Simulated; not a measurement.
# AgCl: one atom moved over a plane

This session takes AgCl and sets out to map the energy of atom 1 (Ag) over a plane.

Method: DFT r2SCAN, scalar-relativistic, plane waves, PAW.

### 1 The system as given

Symmetry: Fm-3m, No. 225, cubic system. Conventional cell: a = 5.546 Å, b = 5.546 Å, c = 5.546 Å, α = 90.00°, β = 90.00°, γ = 90.00°. Ag (site symmetry m-3m) is surrounded by 6 Cl at 2.77 Å. Around Cl (site symmetry m-3m) lie 6 Ag at 2.77 Å.

Structure file:

```
Ag Cl
1.0
     0.00000    2.77315    2.77315
     2.77315    0.00000    2.77315
     2.77315    2.77315    0.00000
Ag Cl
1 1
Direct
  0.50000 0.50000 0.50000
  0.00000 0.00000 0.00000
```

The cell is taken as given, not relaxed at this level.

### 2 Zero of energy

The reference gives a free energy of -8688.7468 eV, pressure -0.03 GPa, largest force 0.000 eV/Å and gap on the mesh 1.48 eV. It was computed beforehand with the settings of the runs below.

### 3 Setting up one atom moved over a plane

Atom 1 (Ag) is moved by p along (0.000, 1.000, 0.000) and q along (0.000, 0.000, 1.000) (Å), all else fixed; its images in the other cells move with it. Points alike by symmetry are run once.

### 4 p = -0.450, q = -0.450

input.yaml reads:

```yaml
crystal:
  lattice:
    - [0.0, 2.77315, 2.77315]
    - [2.77315, 0.0, 2.77315]
    - [2.77315, 2.77315, 0.0]
  atoms:
    - { symbol: Ag, position: [0.3377296576, 0.5, 0.5] }
    - { symbol: Cl, position: [0.0, 0.0, 0.0] }
basis:
  ecutwfc: 500
kpoints:
  mp_grid: { grid: [8, 8, 8] }
hamiltonian:
  xc: r2scan
scf:
  occupations: { method: gaussian, width: 0.05 }
output:
  forces: true
  stress: true
  eigenvalues: true
  write_density: true
  write_potential: true
  elf: true
  volumetric_format: npy
```

On the command line:

```
$ dft run input.yaml --threads 1 --pin off --max-ram 2560MiB --backend cpu --events-out ev --progress --plain --runs-dir out
```

The program printed:

```text
Warning: RAYON_NUM_THREADS=1 ignored (pool sized by the plan → 1); use --threads N
Engine: dft, aarch64-unknown-linux-gnu
Pseudopotentials: kind: paw
Pseudopotential: Ag, paw, valence charge 19, recommended cutoff 500 eV (meta_gga), Ag.paw
Pseudopotential: Cl, paw, valence charge 7, recommended cutoff 500 eV (meta_gga), Cl.paw
Functional definition: r2SCAN
  parameter k0 = 0.174
  parameter k1 = 0.065
  parameter a1 = 4.9479
  exchange = r2scan_x(k0 = k0, k1 = k1, a1 = a1)
  correlation = r2scan_c
Crystal: 2 atoms, lattice volume = 42.653 Å³
Basis set: ecut = 500 eV, 1067 PW (Γ), exchange–correlation on 120×120×120 points (64 copies of the dense FFT grid, shifted against one another)
Bands: 17, of which v1, the nominal top of the filled ones, is band 13 counted from 1 (12 counted from 0)
Symmetry: 4 space group operations
Space group: Imm2 (ITA 44), of the structure as read, at distance tolerance 3.5e-5 Å
k-points: 95 of 512 (time reversal used)
Non-local potential: Ag, projectors of the file, l = 0: 3, l = 1: 2, l = 2: 2, l = 3: 1
Non-local potential: Cl, projectors of the file, l = 0: 2, l = 1: 2, l = 2: 2
PAW form: soft (Blöchl's): semilocal exchange-correlation on the pseudo side does not see the compensation charge
PAW frozen core: Ag, regenerated for the run's functional (the file was generated under x = pbe(κ = 0.804, μ = 0.2195149727645171), c = pbe(β = 0.06672455060314922))
PAW frozen core: Cl, regenerated for the run's functional (the file was generated under x = pbe(κ = 0.804, μ = 0.2195149727645171), c = pbe(β = 0.06672455060314922))
PAW one-centre angular grid: Ag, 590 points (default); XC on 160 Gauss nodes
PAW one-centre angular grid: Cl, 302 points (default); XC on 160 Gauss nodes
Initial density: superposition of atomic densities (neutral atoms: chi_scale 0, normalization atom), corrected by the library's trained network
Initial wavefunctions: pseudopotential atomic-orbital guess
Functional: x = r2scan, c = r2scan; τ floored in thin density (d = 2e-4 eV/Å³)
SCF iter   1: F=—  HF=-8688.408142 eV  |F-HF|=—  |Δ(HF+E_count)|=         —  Δρ=7.70e-3  dr2=1.74e-2  dr2_τ=7.63e-3  ethr=1.77e-3  ⟨swp⟩=6.2  Hψ=8835  notcnv=0
preconditioner: auto → none  [insulator: Δε(μ)=1.411 eV  Ē_g=12.037 eV  σ=0.050 eV  W_gap=1.00  n_scr=14 (ndim 8)  ℏωp=24.1 eV  f_vac=0.033  D(μ)=0.00/eV (n_scr^D=0)  ε∞_Penn≈5.0]
SCF iter   2: F=—  HF=-8688.413354 eV  |F-HF|=—  |Δ(HF+E_count)|=   5.21e-3  Δρ=4.27e-3  dr2=3.68e-3  dr2_τ=8.24e-4  ethr=6.67e-5  ⟨swp⟩=2.7  Hψ=3815  notcnv=0
SCF iter   3: F=—  HF=-8688.413002 eV  |F-HF|=—  |Δ(HF+E_count)|=   3.52e-4  Δρ=2.07e-3  dr2=7.34e-4  dr2_τ=8.46e-5  ethr=1.42e-5  ⟨swp⟩=2.7  Hψ=2654  notcnv=0
SCF iter   4: F=—  HF=-8688.413154 eV  |F-HF|=—  |Δ(HF+E_count)|=   1.52e-4  Δρ=6.78e-4  dr2=8.61e-5  dr2_τ=1.32e-5  ethr=2.82e-6  ⟨swp⟩=1.0  Hψ=1615  notcnv=0
SCF iter   5: F=—  HF=-8688.413175 eV  |F-HF|=—  |Δ(HF+E_count)|=   2.02e-5  Δρ=1.18e-4  dr2=3.16e-6  dr2_τ=3.86e-7  ethr=3.31e-7  ⟨swp⟩=1.7  Hψ=2202  notcnv=0
SCF iter   6: F=-8688.413175 eV  HF=-8688.413175 eV  |F-HF|=8.85e-9  |Δ(HF+E_count)|=   6.24e-7  Δρ=1.46e-5  dr2=5.71e-8  dr2_τ=7.83e-9  ethr=3.85e-10  ⟨swp⟩=6.8  Hψ=11639  notcnv=0
SCF 1 converged in 6 iterations: F = -8688.413175 eV  dr2 = 5.71e-8
SCF converged after 6 iterations
Free energy (F): -8688.413175 eV
Harris-Foulkes:  -8688.413175 eV  (|F-HF|=8.85e-9)
Internal energy: -8688.413175 eV  (E = F + TS)
E sigma→0 (E₀):  -8688.413175 eV
Fermi energy:    8.806982 eV
--- Per-component energies (eV) ---
  E_band       = -386.941690
  E_kinetic    = 691.643347
  E_local      = -3283.880539  (includes V_loc(G=0)·N_el)
  E_nonlocal   = 113.642286
  E_hartree    = 1444.736323
  E_xc         = -281.390853
  E_vxc        = -395.679963  (∫ρ·V_xc dr)
  E_paw        = -4592.378958  (= ΣΔE_a)
  E_vpaw       = -427.782934  (= ΣTr[D̂ρ^β])
  E_aug_tail   = 0.000107  (compensation charges beyond the density's cutoff)
  E_vtau       = 25.653065  (kinetic-family band-sum trace: ∫τ·v_τ [+ j·A + Jᵃ·Aᵃ] dr)
  E_ewald      = -2780.139172
  E_core_change = -0.645718  (= ΣΔE_core)
  E_smearing   = -0.000000  (= −TS)
  E_closure    = -0.000000  (closes the sum)
  Σ components = -8688.413175   (vs F -8688.413175, Δ=0.00e0)
--- Forces (eV/Å), atoms counted from 1 ---
  atom   1  Ag     0.00000000     0.85712439     0.85712439
  atom   2  Cl     0.00000000    -0.85701694    -0.85701694
  max |Σ_I F_I| component: 1.07e-4 eV/Å
--- Stress (GPa, compression-positive) ---
        0.322894      -0.000000      -0.000000
        0.000000      10.423290      -5.344055
       -0.000000      -5.344055      10.423290
  P = ⅓ Tr σ = 7.0565 GPa (70.565 kbar)
--- Band table (eV; the first three rows and the last of 95) ---
  k-point 0: bands = ["-84.4646", "-47.1710", "-47.1578", "-47.1148", "-8.2320", "3.1498", "3.6039", "4.2039", "5.1258", "5.2638", "6.5950", "7.1516", "7.3737", "9.4918", "17.5260", "18.0693", "19.1233"]
  k-point 1: bands = ["-84.4646", "-47.1714", "-47.1579", "-47.1149", "-8.1757", "3.0208", "3.6349", "4.1307", "5.1418", "5.2300", "6.2884", "7.0770", "7.4895", "10.1037", "17.4124", "17.8486", "18.4419"]
  k-point 2: bands = ["-84.4645", "-47.1724", "-47.1580", "-47.1154", "-8.0357", "2.7001", "3.5933", "4.0430", "5.0866", "5.2812", "5.8916", "7.2375", "7.3540", "11.3388", "16.2086", "17.6942", "18.0553"]
  k-point 94: bands = ["-84.4645", "-47.1737", "-47.1596", "-47.1159", "-7.7682", "2.8815", "3.6977", "3.7827", "5.2308", "5.2966", "5.5722", "5.7810", "7.0185", "12.6160", "15.8712", "16.4659", "17.3556"]
```

Wall time 19 s (1 thread of Arm Neoverse V1, shared host); peak memory 0.48 GiB.

Axes a, b and c in the maps are those of this run's conventional cell (a, b, c = 3.922, 5.546, 3.922 Å).

Density in a lattice plane of the grid's cell (edges 3.92 and 3.92 Å, at 0.000 of the third edge), which holds Ag and Cl.

Values in e/Å³, 12 rows by 12 columns:
```
 1.12  1.66  1.36  0.59  0.40  0.54  0.71  0.54  0.40  0.59  1.36  1.66
 1.52  1.33  0.84  0.53  1.06  2.96  4.45  2.96  1.06  0.53  0.84  1.33
 0.60  0.52  0.42  0.58  3.11  9.47 13.89  9.47  3.11  0.58  0.42  0.52
 0.20  0.20  0.24  0.66  4.67 13.89 20.40 13.89  4.67  0.66  0.24  0.20
 0.07  0.09  0.16  0.51  3.35 10.08 14.85 10.08  3.35  0.51  0.16  0.09
 0.04  0.05  0.09  0.26  1.08  3.27  4.95  3.27  1.08  0.26  0.09  0.05
 0.06  0.06  0.07  0.12  0.29  0.63  0.88  0.63  0.29  0.12  0.07  0.06
 0.18  0.16  0.12  0.09  0.10  0.13  0.16  0.13  0.10  0.09  0.12  0.16
 0.58  0.47  0.28  0.14  0.07  0.05  0.05  0.05  0.07  0.14  0.28  0.47
 1.55  1.29  0.72  0.28  0.11  0.05  0.04  0.05  0.11  0.28  0.72  1.29
 1.15  1.63  1.27  0.47  0.17  0.08  0.06  0.08  0.17  0.47  1.27  1.63
-0.33  1.12  1.54  0.62  0.25  0.16  0.15  0.16  0.25  0.62  1.54  1.12
```
Columns run along the first of these edges and rows up along the second, over one cell in 12 and 12 even steps from the bottom left corner. Atoms in the plane (fractional): Ag at (0.50, 0.66), Cl at (0.00, 0.00).

ELF in the same plane.

Ten even steps from ' ' (0.02) to '@' (0.88):
```
--==##%%@@@@##==::......::......::==##@@@@%%##==
####%%@@@@%%++::....::------::....::++%%@@@@%%##
@@@@@@@@%%**::..::--==++++++==--::..::**%%@@@@@@
@@@@@@%%**--..::--++**********++--::..--**%%@@@@
@@%%%%**==....--==**##########**==--....==**%%%%
####++--::..::--++**%%%%@@%%%%**++--::..::--++##
==--::......::==++##%%@@@@@@%%##++==::......::--
......  ....::==++**##%%%%%%##**++==::....  ....
          ..::--==++**######**++==--::..        
          ....::--==++++**++++==--::....        
            ....::--==========--::....          
....            ....::::::::::....            ..
++==--::..          ..........          ..::--==
%%%%##**==::                          ::==**##%%
@@@@@@%%##++--..                  ..--++##%%@@@@
@@@@@@@@@@%%**--..              ..--**%%@@@@@@@@
@@@@@@@@@@@@%%++--..          ..--++%%@@@@@@@@@@
##%%@@@@@@@@%%**==..          ..==**%%@@@@@@@@%%
==++##%%@@@@%%**--..          ..--**%%@@@@%%##++
..--**%%@@@@%%++--..............--++%%@@@@%%**--
```
Columns run along the first of these edges and rows up along the second, over one cell in 24 and 20 even steps from the bottom left corner. Atoms in the plane (fractional): Ag at (0.50, 0.66), Cl at (0.00, 0.00).

Both are smooth fields of the valence electrons: close to the nuclei they are not physical.

Outside the cores ELF peaks at 0.88 in the shell around Cl, 0.8 Å from Cl.

### 5 At p = -0.450, q = 0.000

input.yaml: that of step 4 with these lines changed.

```diff
@@ -6,3 +6,3 @@
   atoms:
-    - { symbol: Ag, position: [0.3377296576, 0.5, 0.5] }
+    - { symbol: Ag, position: [0.4188648288, 0.5811351712, 0.4188648288] }
     - { symbol: Cl, position: [0.0, 0.0, 0.0] }
@@ -20,5 +20 @@
   eigenvalues: true
-  write_density: true
-  write_potential: true
-  elf: true
-  volumetric_format: npy
```

On the command line:

```
$ dft run input.yaml --threads 1 --pin off --max-ram 2560MiB --backend cpu --events-out ev --progress --plain --runs-dir out
```

The program printed, shortened:

```text
Warning: RAYON_NUM_THREADS=1 ignored (pool sized by the plan → 1); use --threads N
[...]
[... 4 set-up lines as earlier in the session ...]
[...]
Crystal: 2 atoms, lattice volume = 42.653 Å³
Basis set: ecut = 500 eV, 1067 PW (Γ), exchange–correlation on 120×120×120 points (64 copies of the dense FFT grid, shifted against one another)
Bands: 17, of which v1, the nominal top of the filled ones, is band 13 counted from 1 (12 counted from 0)
Symmetry: 8 space group operations
Space group: I4mm (ITA 107), of the structure as read, at distance tolerance 3.5e-5 Å
k-points: 59 of 512 (time reversal used)
[...]
SCF iter   1: F=—  HF=-8688.510759 eV  |F-HF|=—  |Δ(HF+E_count)|=         —  Δρ=7.69e-3  dr2=1.74e-2  dr2_τ=6.84e-3  ethr=1.77e-3  ⟨swp⟩=6.3  Hψ=5398  notcnv=0
[...]
SCF iter   7: F=-8688.514470 eV  HF=-8688.514470 eV  |F-HF|=4.80e-10  |Δ(HF+E_count)|=   3.16e-8  Δρ=2.45e-6  dr2=1.74e-9  dr2_τ=3.13e-10  ethr=2.78e-10  ⟨swp⟩=2.1  Hψ=3505  notcnv=0
[...]
SCF converged after 7 iterations
Free energy (F): -8688.514470 eV
[...]
E sigma→0 (E₀):  -8688.514470 eV
Fermi energy:    8.515802 eV
[...]
--- Forces (eV/Å), atoms counted from 1 ---
  atom   1  Ag     0.00000000     1.52386203     0.00000000
  atom   2  Cl     0.00000000    -1.52385523     0.00000000
[...]
--- Stress (GPa, compression-positive) ---
        0.005998      -0.000000       0.000000
       -0.000000      12.873629       0.000000
        0.000000       0.000000       0.005998
  P = ⅓ Tr σ = 4.2952 GPa (42.952 kbar)
--- Band table (eV; the first three rows and the last of 59) ---
  k-point 0: bands = ["-84.3952", "-47.1226", "-47.0594", "-47.0594", "-8.1175", "3.5542", "4.3227", "4.3227", "5.3064", "5.3649", "6.3708", "6.3708", "7.0304", "9.3521", "18.3986", "18.4168", "18.4168"]
[...]
```

It took 11 s on 1 thread of Arm Neoverse V1, shared host; peak memory 0.46 GiB.

### 6 At p = -0.450, q = -0.225

input.yaml: that of step 5 with these lines changed.

```diff
@@ -6,3 +6,3 @@
   atoms:
-    - { symbol: Ag, position: [0.4188648288, 0.5811351712, 0.4188648288] }
+    - { symbol: Ag, position: [0.3782972432, 0.5405675856, 0.4594324144] }
     - { symbol: Cl, position: [0.0, 0.0, 0.0] }
```

On the command line:

```
$ dft run input.yaml --threads 1 --pin off --max-ram 2560MiB --backend cpu --events-out ev --progress --plain --runs-dir out
```

The program printed, shortened:

```text
[...]
SCF converged after 7 iterations
Free energy (F): -8688.505232 eV
[...]
E sigma→0 (E₀):  -8688.505232 eV
Fermi energy:    8.667809 eV
[...]
--- Forces (eV/Å), atoms counted from 1 ---
  atom   1  Ag     0.00000000     1.36660902     0.12665662
  atom   2  Cl     0.00000000    -1.36663726    -0.12666165
[...]
--- Stress (GPa, compression-positive) ---
        0.086611       0.000000       0.000000
        0.000000      12.184712      -2.429490
        0.000000      -2.429490       2.207027
  P = ⅓ Tr σ = 4.8261 GPa (48.261 kbar)
--- Band table (eV; the first three rows and the last of 150) ---
  k-point 0: bands = ["-84.4046", "-47.1257", "-47.0757", "-47.0665", "-8.1431", "3.4842", "4.0670", "4.3109", "5.2504", "5.3164", "6.4343", "6.6781", "7.1045", "9.3791", "17.9296", "18.3210", "18.8672"]
[...]
```

Wall time 26 s (1 thread of Arm Neoverse V1, shared host); peak memory 0.52 GiB.

### 7 p = -0.225, q = 0.000

input.yaml: that of step 6 with these lines changed.

```diff
@@ -6,3 +6,3 @@
   atoms:
-    - { symbol: Ag, position: [0.3782972432, 0.5405675856, 0.4594324144] }
+    - { symbol: Ag, position: [0.4594324144, 0.5405675856, 0.4594324144] }
     - { symbol: Cl, position: [0.0, 0.0, 0.0] }
```

On the command line:

```
$ dft run input.yaml --threads 1 --pin off --max-ram 2560MiB --backend cpu --events-out ev --progress --plain --runs-dir out
```

The program printed, shortened:

```text
Warning: RAYON_NUM_THREADS=1 ignored (pool sized by the plan → 1); use --threads N
[...]
[... 4 set-up lines as earlier in the session ...]
[...]
Crystal: 2 atoms, lattice volume = 42.653 Å³
Basis set: ecut = 500 eV, 1067 PW (Γ), exchange–correlation on 120×120×120 points (64 copies of the dense FFT grid, shifted against one another)
Bands: 17, of which v1, the nominal top of the filled ones, is band 13 counted from 1 (12 counted from 0)
[... 2 set-up lines as earlier in the session ...]
k-points: 59 of 512 (time reversal used)
[...]
SCF iter   1: F=—  HF=-8688.705898 eV  |F-HF|=—  |Δ(HF+E_count)|=         —  Δρ=7.77e-3  dr2=1.83e-2  dr2_τ=5.54e-3  ethr=1.77e-3  ⟨swp⟩=5.7  Hψ=5030  notcnv=0
[...]
SCF iter   7: F=-8688.708092 eV  HF=-8688.708092 eV  |F-HF|=4.40e-10  |Δ(HF+E_count)|=   3.14e-8  Δρ=2.51e-6  dr2=1.97e-9  dr2_τ=3.35e-10  ethr=2.90e-10  ⟨swp⟩=2.1  Hψ=3475  notcnv=0
[...]
SCF converged after 7 iterations
Free energy (F): -8688.708092 eV
[...]
E sigma→0 (E₀):  -8688.708092 eV
Fermi energy:    8.517348 eV
[...]
--- Forces (eV/Å), atoms counted from 1 ---
  atom   1  Ag     0.00000000     0.39787696     0.00000000
  atom   2  Cl     0.00000000    -0.39781925     0.00000000
[...]
--- Stress (GPa, compression-positive) ---
       -0.032319      -0.000000       0.000000
       -0.000000       2.659517       0.000000
        0.000000       0.000000      -0.032319
  P = ⅓ Tr σ = 0.8650 GPa (8.650 kbar)
--- Band table (eV; the first three rows and the last of 59) ---
  k-point 0: bands = ["-84.3036", "-46.9974", "-46.9857", "-46.9857", "-8.0104", "4.4950", "4.8677", "4.8677", "5.3353", "5.3923", "5.8562", "5.8562", "6.2465", "9.2800", "18.7934", "18.8168", "18.8168"]
[...]
```

Run time: 10 s. Hardware: 1 thread of Arm Neoverse V1, shared host; peak memory 0.46 GiB.

### 8 At p = -0.225, q = -0.225

input.yaml: that of step 7 with these lines changed.

```diff
@@ -6,3 +6,3 @@
   atoms:
-    - { symbol: Ag, position: [0.4594324144, 0.5405675856, 0.4594324144] }
+    - { symbol: Ag, position: [0.4188648288, 0.5, 0.5] }
     - { symbol: Cl, position: [0.0, 0.0, 0.0] }
```

On the command line:

```
$ dft run input.yaml --threads 1 --pin off --max-ram 2560MiB --backend cpu --events-out ev --progress --plain --runs-dir out
```

The program printed, shortened:

```text
[...]
SCF converged after 7 iterations
Free energy (F): -8688.675699 eV
[...]
E sigma→0 (E₀):  -8688.675699 eV
Fermi energy:    8.595717 eV
[...]
--- Forces (eV/Å), atoms counted from 1 ---
  atom   1  Ag     0.00000000     0.33854920     0.33854920
  atom   2  Cl     0.00000000    -0.33851081    -0.33851081
[...]
--- Stress (GPa, compression-positive) ---
       -0.008220       0.000000      -0.000000
        0.000000       2.522850      -0.984602
       -0.000000      -0.984602       2.522850
  P = ⅓ Tr σ = 1.6792 GPa (16.792 kbar)
--- Band table (eV; the first three rows and the last of 95) ---
  k-point 0: bands = ["-84.3208", "-47.0116", "-47.0085", "-46.9991", "-8.0407", "4.2846", "4.4639", "4.7138", "5.2950", "5.3446", "6.0496", "6.3089", "6.4329", "9.2975", "18.3807", "18.6729", "19.0183"]
[...]
```

Run time: 16 s. Hardware: 1 thread of Arm Neoverse V1, shared host; peak memory 0.49 GiB.

### 9 The scan collected

Energy above the undisturbed cell in eV/cell; points alike by symmetry are filled in, and a dash was not computed:

```
 p \ q  -0.450  -0.225  0.000  0.225  0.450
-0.450   0.334   0.242  0.232  0.242  0.334
-0.225   0.242   0.071  0.039  0.071  0.242
 0.000   0.232   0.039  0.000  0.039  0.232
 0.225   0.242   0.071  0.039  0.071  0.242
 0.450   0.334   0.242  0.232  0.242  0.334
```

Pressure in GPa:

| p \ q | -0.450 | -0.225 | 0.000 | 0.225 | 0.450 |
| --- | --- | --- | --- | --- | --- |
| -0.450 | 7.1 | 4.8 | 4.3 | 4.8 | 7.1 |
| -0.225 | 4.8 | 1.7 | 0.9 | 1.7 | 4.8 |
| 0.000 | 4.3 | 0.9 | 0.0 | 0.9 | 4.3 |
| 0.225 | 4.8 | 1.7 | 0.9 | 1.7 | 4.8 |
| 0.450 | 7.1 | 4.8 | 4.3 | 4.8 | 7.1 |

Gap on the mesh in eV:

```
 p \ q  -0.450  -0.225  0.000  0.225  0.450
-0.450    1.37    1.42   1.67   1.42   1.37
-0.225    1.42    1.40   1.53   1.40   1.42
 0.000    1.67    1.53   1.48   1.53   1.67
 0.225    1.42    1.40   1.53   1.40   1.42
 0.450    1.37    1.42   1.67   1.42   1.37
```

### 10 Results

```
                         quantity                                       value
                    highest point  0.334 eV/cell at (p, q) = (-0.450, -0.450)
lowest point away from the origin            0.039 eV/cell at (-0.225, 0.000)
```

**Reading.** No computed point lies below the origin. The gap on the mesh runs from 1.37 to 1.67 eV over the map.

The gaps are Kohn-Sham values of a semilocal functional, not quasiparticle or optical gaps. Such gaps usually fall short of the measured ones.
